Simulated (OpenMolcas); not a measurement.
# Ni³⁺ among point charges: CASSCF and CASPT2 levels and susceptibility

Aim: the splitting of the states of Ni³⁺ in the field of 6 point charges, its lowest levels with spin-orbit coupling and its magnetic susceptibility.

Program: OpenMolcas 26.06. Level of theory: state-averaged CASSCF and CASPT2, spin-orbit coupling by RASSI with atomic mean-field integrals. These are calculated values, not measurements, unless marked.

**1. What is computed**

* Species: Ni³⁺ (nickel, Z = 28, 25 electrons)
* Basis: ANO-RCC-VDZP [5s4p2d1f], 34 functions
* Scalar Hamiltonian: DKH2, point nucleus
* Inactive shells: 1s 2s 2p 3s 3p
* Active space: 7 electrons in 5 orbitals (3d)
* Some configurations of this space: 3d⁷
* Orbitals: optimised for each spin and parity, averaged over all roots

Outer shells as boxes (Hund's rule):

3d7
```
3d [↑↓][↑↓][↑ ][↑ ][↑ ]
```

The ion sits among 6 point charges of -1.6 e arranged as an octahedron (Oh), 1.7 Å from the ion.

The work runs as a chain of OpenMolcas steps in one folder; each step below is one input file. Labels, J, g values, rates, χT and fits are worked out afterwards by a script from the matrices that RASSI stores. The input lists half of the charges; inversion (Group=XYZ) makes the rest.

**2. One- and two-electron integrals**

a.inp

```
&GATEWAY
Coord
1

Ni 0.0 0.0 0.0
Basis=ANO-RCC-VDZP
Group=XYZ
NoMove
AngMom=0.0 0.0 0.0
AMFI
XField
3 Angstrom 0
1.700000 0.000000 0.000000 -1.600000
0.000000 1.700000 0.000000 -1.600000
0.000000 0.000000 1.700000 -1.600000
&SEWARD
```

Command:

```bash
$ OMP_NUM_THREADS=1 MOLCAS_MEM=1689 MOLCAS_PROJECT=a pymolcas a.inp > a.log
```

The program printed:

```text
Basis set label: NI.ANO-RCC...5S4P2D1F.

      Electronic valence basis set:
      ------------------
      Associated Effective Charge  28.000000 au
      Associated Actual Charge     28.000000 au
      Nuclear Model: Point charge

      Shell  nPrim  nBasis  Cartesian Spherical Contaminant
         s      21       5        X
         p      15       4        X
         d      10       2                 X
         f       6       1                 X
                  Relativistic Douglas-Kroll-Hess integrals:
                    - DKH order of Hamiltonian: 2
                    - DKH order of Properties : 0
                  Atomic mean-field integrals
```

**3. CASSCF: quartets of even parity, 10 roots**

a.inp

```
&RASSCF
FileOrb=start.orb
Symmetry=1
Spin=4
nActEl=7 0 0
Inactive=3 6
Ras2=5 0
CIRoot=10 10 1
SDav=10
CIMx=300
Iter=120 100
PrWF=0.3
OrbListing=Nothing
MaxOrb=0
>>> COPY $Project.JobIph JOB001
```

start.orb holds the contracted functions of the basis, ordered by shell, or the orbitals of the step before.

The program printed, cut to the lines that bear on the results:

```text
[...]
      Number of active orbitals                  5
[...]
      Spin quantum number                      1.5
[...]
      Active orbitals                            5   0
[...]
      Number of CSFs                            10
      Number of root(s) required                10
[...]
      Convergence after  9 iterations
[...]
      Natural orbitals and occupation numbers for root  1
      sym 1:   1.006999   1.993001   1.000000   1.993001   1.006999
      Natural orbitals and occupation numbers for root  2
      sym 1:   1.958860   1.041140   1.000000   1.041140   1.958860
      Natural orbitals and occupation numbers for root  3
      sym 1:   1.000000   1.971673   1.028327   1.028327   1.971673
::    RASSCF root number  1 Total energy:  -1525.94289198
::    RASSCF root number  2 Total energy:  -1525.94289198
::    RASSCF root number  3 Total energy:  -1525.94289198
[...]
::    RASSCF root number  7 Total energy:  -1525.89722356
::    RASSCF root number  8 Total energy:  -1525.83028537
::    RASSCF root number  9 Total energy:  -1525.83028537
::    RASSCF root number 10 Total energy:  -1525.83028537
```

**4. CASSCF: doublets of even parity, 40 roots**

a.inp

```
&RASSCF
FileOrb=start.orb
Symmetry=1
Spin=2
nActEl=7 0 0
Inactive=3 6
Ras2=5 0
CIRoot=40 40 1
SDav=40
CIMx=300
Iter=120 100
PrWF=0.3
OrbListing=Nothing
MaxOrb=0
>>> COPY $Project.JobIph JOB002
```

The program printed, cut to the lines that bear on the results:

```text
[...]
      Number of active orbitals                  5
[...]
      Spin quantum number                      0.5
[...]
      Active orbitals                            5   0
[...]
      Number of CSFs                            40
      Number of root(s) required                40
[...]
      Convergence after  7 iterations
[...]
      Natural orbitals and occupation numbers for root  1
      sym 1:   1.058832   1.898575   0.309623   1.888224   1.844746
      Natural orbitals and occupation numbers for root  2
      sym 1:   0.309623   1.855788   1.058832   1.866140   1.909617
      Natural orbitals and occupation numbers for root  3
      sym 1:   1.844424   1.723209   1.055531   1.220830   1.156006
::    RASSCF root number  1 Total energy:  -1525.85038000
::    RASSCF root number  2 Total energy:  -1525.85038000
::    RASSCF root number  3 Total energy:  -1525.83757465
[...]
::    RASSCF root number 27 Total energy:  -1525.77874947
::    RASSCF root number 28 Total energy:  -1525.77874947
::    RASSCF root number 29 Total energy:  -1525.70338195
::    RASSCF root number 30 Total energy:  -1525.70338195
```

**5. State interaction with spin-orbit coupling**

a.inp

```
&RASSI
NrOfJobIphs=2 10 40
1 2 3 4 5 6 7 8 9 10
1 2 3 4 5 6 7 8 9 10 11 12 13 14 15 16 17 18 19 20 21 22 23 24 25 26 27
28 29 30 31 32 33 34 35 36 37 38 39 40
IphNames
JOB001
JOB002
EJob
SpinOrbit
DIPRint=1.0
SOCoupling=1000.0
Subsets=2
Property=9
'ANGMOM' 1 'ANGMOM' 2 'ANGMOM' 3 'MLTPL  1' 1 'MLTPL  1' 2 'MLTPL  1' 3
'AMFI' 1 'AMFI' 2 'AMFI' 3
SOProperty=3
'ANGMOM' 1 'ANGMOM' 2 'ANGMOM' 3
```

Command:

```bash
$ OMP_NUM_THREADS=1 MOLCAS_MEM=1689 MOLCAS_PROJECT=a pymolcas a.inp > a.log
```

The program printed:

```text
SPIN-FREE ENERGIES:
  (Shifted by EMIN (a.u.) =      -1525.9428919784)

 SF State       Relative EMIN(au)   Rel lowest level(eV)    D:o, cm**(-1)      L_eff

     1             0.0000000000        0.0000000000              0.0000         3.0
     2             0.0000000000        0.0000000000              0.0000         3.0
     3             0.0000000000        0.0000000000              0.0000         3.0
     4             0.0206189010        0.5610688798           4525.3257         3.0
     5             0.0206189010        0.5610688798           4525.3257         3.0
     6             0.0206189010        0.5610688798           4525.3257         3.0
     7             0.0456684193        1.2427009972          10023.0595         3.0
    11             0.0925119775        2.5173791522          20304.0322         4.0
    12             0.0925119775        2.5173791522          20304.0322         4.0
    13             0.1053173292        2.8658305242          23114.4820         4.2
    14             0.1053173292        2.8658305242          23114.4820         4.2
    15             0.1053173292        2.8658305242          23114.4820         4.2
    16             0.1059970968        2.8843279415          23263.6737         3.9
    17             0.1059970968        2.8843279415          23263.6737         3.9
    18             0.1059970968        2.8843279415          23263.6737         3.9
    10             0.1126066122        3.0641820194          24714.2947         1.0
     8             0.1126066122        3.0641820194          24714.2947         1.0
     9             0.1126066122        3.0641820194          24714.2947         1.0
    19             0.1158767081        3.1531658623          25431.9978         4.0
    20             0.1352264769        3.6796998931          29678.7812         2.8
    21             0.1352264769        3.6796998931          29678.7812         2.8
    22             0.1352264769        3.6796998931          29678.7812         2.8
    23             0.1422740679        3.8714746131          31225.5486         4.9
    24             0.1422740679        3.8714746131          31225.5486         4.9
    25             0.1422740679        3.8714746131          31225.5486         4.9
    26             0.1433819572        3.9016218177          31468.7022         4.5
    27             0.1433819572        3.9016218177          31468.7022         4.5
    28             0.1433819572        3.9016218177          31468.7022         4.5
    29             0.1502225718        4.0877644245          32970.0436         4.7
    30             0.1502225718        4.0877644245          32970.0436         4.7
    31             0.1615976755        4.3972967656          35466.5903         2.6
    32             0.1615976755        4.3972967656          35466.5903         2.6
    33             0.1621375654        4.4119879176          35585.0824         4.2
    34             0.1621375654        4.4119879176          35585.0824         4.2
    35             0.1621375654        4.4119879176          35585.0824         4.2
    36             0.1641425079        4.4665451809          36025.1164         2.9
    37             0.1641425079        4.4665451809          36025.1164         2.9
    38             0.1641425079        4.4665451809          36025.1164         2.9
    39             0.2395100305        6.5173999511          52566.3757         3.0
    40             0.2395100305        6.5173999511          52566.3757         3.0
Eigenvalues of complex Hamiltonian:
   -----------------------------------
  (Shifted by EMIN (a.u.) =      -1525.9428919784)

 SO State       Relative EMIN(au)   Rel lowest level(eV)    D:o, cm**(-1)     J-value

     1            -0.0047313346        0.0000000000              0.0000         3.5
     2            -0.0047313346        0.0000000000              0.0000         3.5
     3            -0.0025387580        0.0596630480            481.2149         3.6
     4            -0.0025387580        0.0596630480            481.2149         2.9
     5            -0.0025387580        0.0596630480            481.2149         3.6
     6            -0.0025387580        0.0596630480            481.2149         2.8
     7             0.0011425812        0.1598373892           1289.1755         2.6
     8             0.0011425812        0.1598373892           1289.1755         2.8
     9             0.0011425812        0.1598373892           1289.1755         2.6
    10             0.0011425812        0.1598373892           1289.1755         2.8
    11             0.0022767160        0.1906987700           1538.0893         2.4
    12             0.0022767160        0.1906987700           1538.0893         2.4
    13             0.0197869063        0.6671753205           5381.1319         2.9
    14             0.0197869063        0.6671753205           5381.1319         2.9
    15             0.0203035065        0.6812327299           5494.5125         2.9
    16             0.0203035065        0.6812327299           5494.5125         2.9
    17             0.0203035065        0.6812327299           5494.5125         2.6
    18             0.0203035065        0.6812327299           5494.5125         2.7
    19             0.0209390777        0.6985275019           5634.0043         2.5
    20             0.0209390777        0.6985275019           5634.0043         2.5
    21             0.0209390777        0.6985275019           5634.0043         2.5
    22             0.0209390777        0.6985275019           5634.0043         2.5
    23             0.0220985299        0.7300778047           5888.4746         2.4
    24             0.0220985299        0.7300778047           5888.4746         2.4
    25             0.0462239780        1.3865646898          11183.3984         2.4
    26             0.0462239780        1.3865646898          11183.3984         2.5
    27             0.0462239780        1.3865646898          11183.3984         2.5
    28             0.0462239780        1.3865646898          11183.3984         2.4
    29             0.0917113684        2.6243396406          21166.7267         3.1
    30             0.0917113684        2.6243396406          21166.7267         3.1
    31             0.0917113684        2.6243396406          21166.7267         3.7
    32             0.0917113684        2.6243396406          21166.7267         3.7
    33             0.1025746683        2.9199450900          23550.9454         4.2
    34             0.1025746683        2.9199450900          23550.9454         4.2
    35             0.1025746683        2.9199450899          23550.9454         3.0
    36             0.1025746683        2.9199450899          23550.9454         3.0
    37             0.1067099746        3.0324725066          24458.5402         3.5
    38             0.1067099746        3.0324725066          24458.5402         3.5
    39             0.1068019624        3.0349756234          24478.7292         2.8
    40             0.1068019624        3.0349756234          24478.7292         2.8
    41             0.1068019624        3.0349756233          24478.7292         3.3
Weights of the five most important spin-orbit-free states for each spin-orbit state.

 SO State  Total energy (au)           Spin-free states, spin, and weights
 -------------------------------------------------------------------------------------------------------
    1        -0.004731       3 1.5  0.3303    1 1.5  0.3303    2 1.5  0.3303    4 1.5  0.0023    6 1.5  0.0023
    2        -0.004731       3 1.5  0.3303    2 1.5  0.3303    1 1.5  0.3303    6 1.5  0.0023    5 1.5  0.0023
    3        -0.002539       3 1.5  0.5218    2 1.5  0.2917    1 1.5  0.1566    4 1.5  0.0106    6 1.5  0.0088
    4        -0.002539       1 1.5  0.4765    2 1.5  0.3705    3 1.5  0.1230    5 1.5  0.0101    6 1.5  0.0099
    5        -0.002539       3 1.5  0.5117    2 1.5  0.2717    1 1.5  0.1866    4 1.5  0.0108    6 1.5  0.0087
    6        -0.002539       1 1.5  0.4737    2 1.5  0.3594    3 1.5  0.1369    5 1.5  0.0102    6 1.5  0.0099
    7         0.001143       3 1.5  0.3930    1 1.5  0.3227    2 1.5  0.2261    5 1.5  0.0294    4 1.5  0.0137
    8         0.001143       2 1.5  0.3897    1 1.5  0.3078    3 1.5  0.2443    6 1.5  0.0249    4 1.5  0.0236
    9         0.001143       3 1.5  0.3754    1 1.5  0.3191    2 1.5  0.2473    5 1.5  0.0298    4 1.5  0.0134
   10         0.001143       2 1.5  0.3926    1 1.5  0.3062    3 1.5  0.2430    6 1.5  0.0247    4 1.5  0.0229
   11         0.002277       2 1.5  0.3299    1 1.5  0.3299    3 1.5  0.3299    6 1.5  0.0032    5 1.5  0.0032
   12         0.002277       1 1.5  0.3299    3 1.5  0.3299    2 1.5  0.3299    4 1.5  0.0032    6 1.5  0.0032
```

Time for these steps: 7.5 s (1 thread of AMD EPYC 9R45 (Zen 5), shared host).

Spin-free states, with their symmetry labels:

```csv
state,degeneracy,E (cm-1),free-ion L (%)
4T1,3,0,F (99)
4T2,3,4525,F (100)
4A2,1,10023,F (100)
2E,2,20304,G (68)
2T1,3,23114,G (81)
2T2,3,23264,G (93)
4T1,3,24714,P (99)
2A1,1,25432,G (100)
2T1,3,29679,P (69)
2T1,3,31226,H (87)
2T2,3,31469,H (76)
2E,2,32970,H (78)
2E,2,35467,D (77)
2T1,3,35585,H (64)
2T2,3,36025,D (77)
2T2,3,52566,F (99)
2T1,3,52671,F (98)
2A2,1,53479,F (100)
2E,2,80826,D (100)
2T2,3,81118,D (99)
```

With spin-orbit coupling:

| E (cm-1) | Degeneracy | Label | 2S+1 | g |
| --- | --- | --- | --- | --- |
| 0.0 | 2 | Γ6 | 4 | 4.65 4.65 4.65 |
| 481.2 | 4 | Γ8 | 4 |  |
| 1289 | 4 | Γ8 | 4 |  |
| 1538 | 2 | Γ7 | 4 | 0.54 0.54 0.54 |
| 5381 | 2 | Γ6 | 4 | 2.66 2.66 2.66 |
| 5495 | 4 | Γ8 | 4 |  |
| 5634 | 4 | Γ8 | 4 |  |
| 5888 | 2 | Γ7 | 4 | 2.53 2.53 2.53 |
| 11183 | 4 | Γ8 | 4 |  |
| 21167 | 4 | Γ8 | 2 |  |
| 23551 | 4 | Γ8 | 2 |  |
| 24459 | 2 | Γ6 | 2 | 0.29 0.29 0.29 |
| 24479 | 4 | Γ8 | 2 |  |
| 24808 | 2 | Γ7 | 2 | 1.86 1.86 1.86 |
| 25334 | 4 | Γ8 | 4 |  |
| 25350 | 2 | Γ7 | 4 | 2.29 2.29 2.29 |
| 25614 | 4 | Γ8 | 4 |  |
| 26228 | 2 | Γ6 | 4 | 2.63 2.63 2.63 |
| 26414 | 2 | Γ6 | 2 | 1.30 1.30 1.30 |
| 30526 | 4 | Γ8 | 2 |  |
| 31381 | 2 | Γ6 | 2 | 1.40 1.40 1.40 |
| 32022 | 2 | Γ6 | 2 | 3.21 3.21 3.21 |
| 32168 | 2 | Γ7 | 2 | 3.22 3.22 3.22 |
| 32213 | 4 | Γ8 | 2 |  |

Principal g values are given for doublets only; a zero marks a field direction without first-order Zeeman splitting.

Powder χT (cm³ K/mol): 2.04 at 2 K, 2.07 at 5 K, 2.11 at 10 K, 2.19 at 20 K, 2.43 at 50 K, 2.84 at 100 K, 3.20 at 150 K, 3.48 at 200 K, 3.68 at 250 K, 3.81 at 300 K.

A ligand-field fit to the states below 45000 cm-1 gives 10Dq = 4982 cm-1, B = 1406 cm-1 and C = 5199 cm-1 (C/B = 3.70), with a deviation of 161 cm-1.

Orbitals of the lowest block (energies include the constant potential of the surroundings):

```csv
shell,space,energy (hartree),mean occupation,⟨r²⟩ (bohr²)
1s,inactive,-307.2310,2.000,0.00389
2s,inactive,-37.1088,2.000,0.0700
2p,inactive,-31.5700,6.000,0.0567
3s,inactive,-3.4948,2.000,0.629
3p,inactive,-1.7863,6.000,0.701
3d,RAS2,,7.000,1.08
```

**6. CASPT2: IPEA 0.25, imaginary shift 0.1 (closed shells correlated: 3s 3p)**

a.inp

```
>>> COPY JOB001 $Project.JobIph
&CASPT2
Multistate=10 1 2 3 4 5 6 7 8 9 10
NoMult
Frozen=2 3
IPEA=0.25
Imaginary=0.1
MaxIter=60
WThr=0.0 0.3 0.05
PrWF=0.5
NoMix
>>> COPY JOB002 $Project.JobIph
&CASPT2
Multistate=40 1 2 3 4 5 6 7 8 9 10 11 12 13 14 15 16 17 18 19 20 21 22
23 24 25 26 27 28 29 30 31 32 33 34 35 36 37 38 39 40
NoMult
Frozen=2 3
IPEA=0.25
Imaginary=0.1
MaxIter=60
WThr=0.0 0.3 0.05
PrWF=0.5
NoMix
```

The program printed, cut to the lines that bear on the results:

```text
[...]
      Active orbitals                            5   0
[...]
      E2 (Variational):          -0.3714448449
      Total energy:           -1526.3143368233
[...]
::    CASPT2 Root  1     Total energy:  -1526.31433682
::    CASPT2 Root  2     Total energy:  -1526.31491896
[...]
::    CASPT2 Root 27     Total energy:  -1526.16313297
::    CASPT2 Root 28     Total energy:  -1526.16294801
::    CASPT2 Root 29     Total energy:  -1526.09808014
::    CASPT2 Root 30     Total energy:  -1526.09810896
```

This run took 2.6 s in all on 1 thread of AMD EPYC 9R45 (Zen 5), shared host.

SS-CASPT2: lowest energy less the reference's lowest, -0.3718 hartree; reference weights 0.945 to 0.953.

States without spin-orbit coupling:

```csv
state,degeneracy,E (cm-1),free-ion L (%)
4T1,3,0,F (99)
4T2,3,4928,F (100)
4A2,1,11671,F (100)
2E,2,18922,G (68)
2T2,3,21169,G (93)
2T1,3,21237,G (81)
4T1,3,22114,P (99)
2A1,1,23608,G (100)
2T1,3,25293,P (69)
2T2,3,29411,H (76)
2T1,3,29793,H (87)
2E,2,31606,H (78)
2E,2,32753,D (77)
2T2,3,33268,D (77)
2T1,3,34240,H (64)
2T2,3,47506,F (99)
2T1,3,47808,F (98)
2A2,1,48580,F (100)
2E,2,73107,D (100)
2T2,3,73128,D (99)
```

With spin-orbit coupling:

| E (cm-1) | Degeneracy | Label | 2S+1 | g |
| --- | --- | --- | --- | --- |
| 0 | 2 | Γ6 | 4 | 4.63 4.63 4.63 |
| 490 | 4 | Γ8 | 4 |  |
| 1310 | 4 | Γ8 | 4 |  |
| 1540 | 2 | Γ7 | 4 | 0.59 0.59 0.59 |
| 5780 | 2 | Γ6 | 4 | 2.64 2.64 2.64 |
| 5900 | 4 | Γ8 | 4 |  |
| 6020 | 4 | Γ8 | 4 |  |
| 6280 | 2 | Γ7 | 4 | 2.57 2.57 2.57 |
| 12780 | 4 | Γ8 | 4 |  |
| 19740 | 4 | Γ8 | 2 |  |
| 21610 | 4 | Γ8 | 2 |  |
| 22480 | 4 | Γ8 | 2 |  |
| 22570 | 2 | Γ6 | 2 | 0.32 0.32 0.32 |
| 22600 | 2 | Γ7 | 4 | 0.63 0.63 0.63 |
| 22740 | 4 | Γ8 | 4 |  |
| 22870 | 2 | Γ7 | 2 | 0.20 0.20 0.20 |
| 22890 | 4 | Γ8 | 4 |  |
| 23580 | 2 | Γ6 | 4 | 2.57 2.57 2.57 |
| 24530 | 2 | Γ6 | 2 | 1.25 1.25 1.25 |
| 26440 | 4 | Γ8 | 2 |  |
| 27150 | 2 | Γ6 | 2 | 1.58 1.58 1.58 |
| 30110 | 2 | Γ7 | 2 | 3.22 3.22 3.22 |
| 30580 | 2 | Γ6 | 2 | 3.33 3.33 3.33 |
| 30760 | 4 | Γ8 | 2 |  |

Powder χT (cm³ K/mol): 2.03 at 2 K, 2.05 at 5 K, 2.09 at 10 K, 2.17 at 20 K, 2.41 at 50 K, 2.80 at 100 K, 3.16 at 150 K, 3.44 at 200 K, 3.64 at 250 K, 3.77 at 300 K.

A ligand-field fit to the states below 45000 cm-1 gives 10Dq = 5449 cm-1, B = 1191 cm-1 and C = 4875 cm-1 (C/B = 4.09), with a deviation of 682 cm-1.

**7. The methods side by side**

A. CASSCF
B. SS-CASPT2, IPEA 0.25, imaginary shift 0.1 (closed shells correlated: 3s 3p)

```csv
method,ground state,first state of that spin (cm-1),first gap with spin-orbit (cm-1),χT at 300 K
A,4T1,4T2 4525,481.2,3.81
B,4T1,4T2 4928,489.2,3.77
```

**8. Summary of results**

```
                                            quantity                                                                        value
                                              method  SS-CASPT2, IPEA 0.25, imaginary shift 0.1 (closed shells correlated: 3s 3p)
                              spin-free ground state                                              4T1, 3-fold in its orbital part
first state of the same spin within the active space                                                             4T2 at 4930 cm⁻¹
                                        lowest level                                              2-fold Γ6, g = 4.63, 4.63, 4.63
                                          next level                                                                   489.2 cm⁻¹
                                         χT at 300 K                                                               3.77 cm³ K/mol
                           effective moment at 300 K                                                                      5.49 μB
```

Cost by method:

```csv
method,time of its own steps,time with the reference
A. CASSCF,7.5 s,7.5 s
"B. SS-CASPT2, IPEA 0.25, imaginary shift 0.1, +3s 3p",2.6 s,10 s
```

Times are of one thread on a shared host.

In words: The spin-free ground state (4T1) comes to 99 % from free-ion F terms and keeps the highest spin of the shell. χT at 300 K is 3.77, against 1.88 cm³ K/mol for the spin alone, so orbital moment adds to it. An active space of the d shell alone favours high spin; real ions in strong fields can be low spin. A ligand-field fit to the states below 45000 cm-1 gives 10Dq = 5449 cm-1, B = 1191 cm-1 and C = 4875 cm-1 (C/B = 4.09), with a deviation of 682 cm-1. CASPT2 does not keep the components of a term degenerate, and the means are used. The field of point charges can differ much from that of real complexes. With metal d orbitals alone active, the gaps between spin states are rough; where two lie within a few thousand cm-1, their order is open. Point charges carry no covalency, so the field is a model and not that of real ligands.
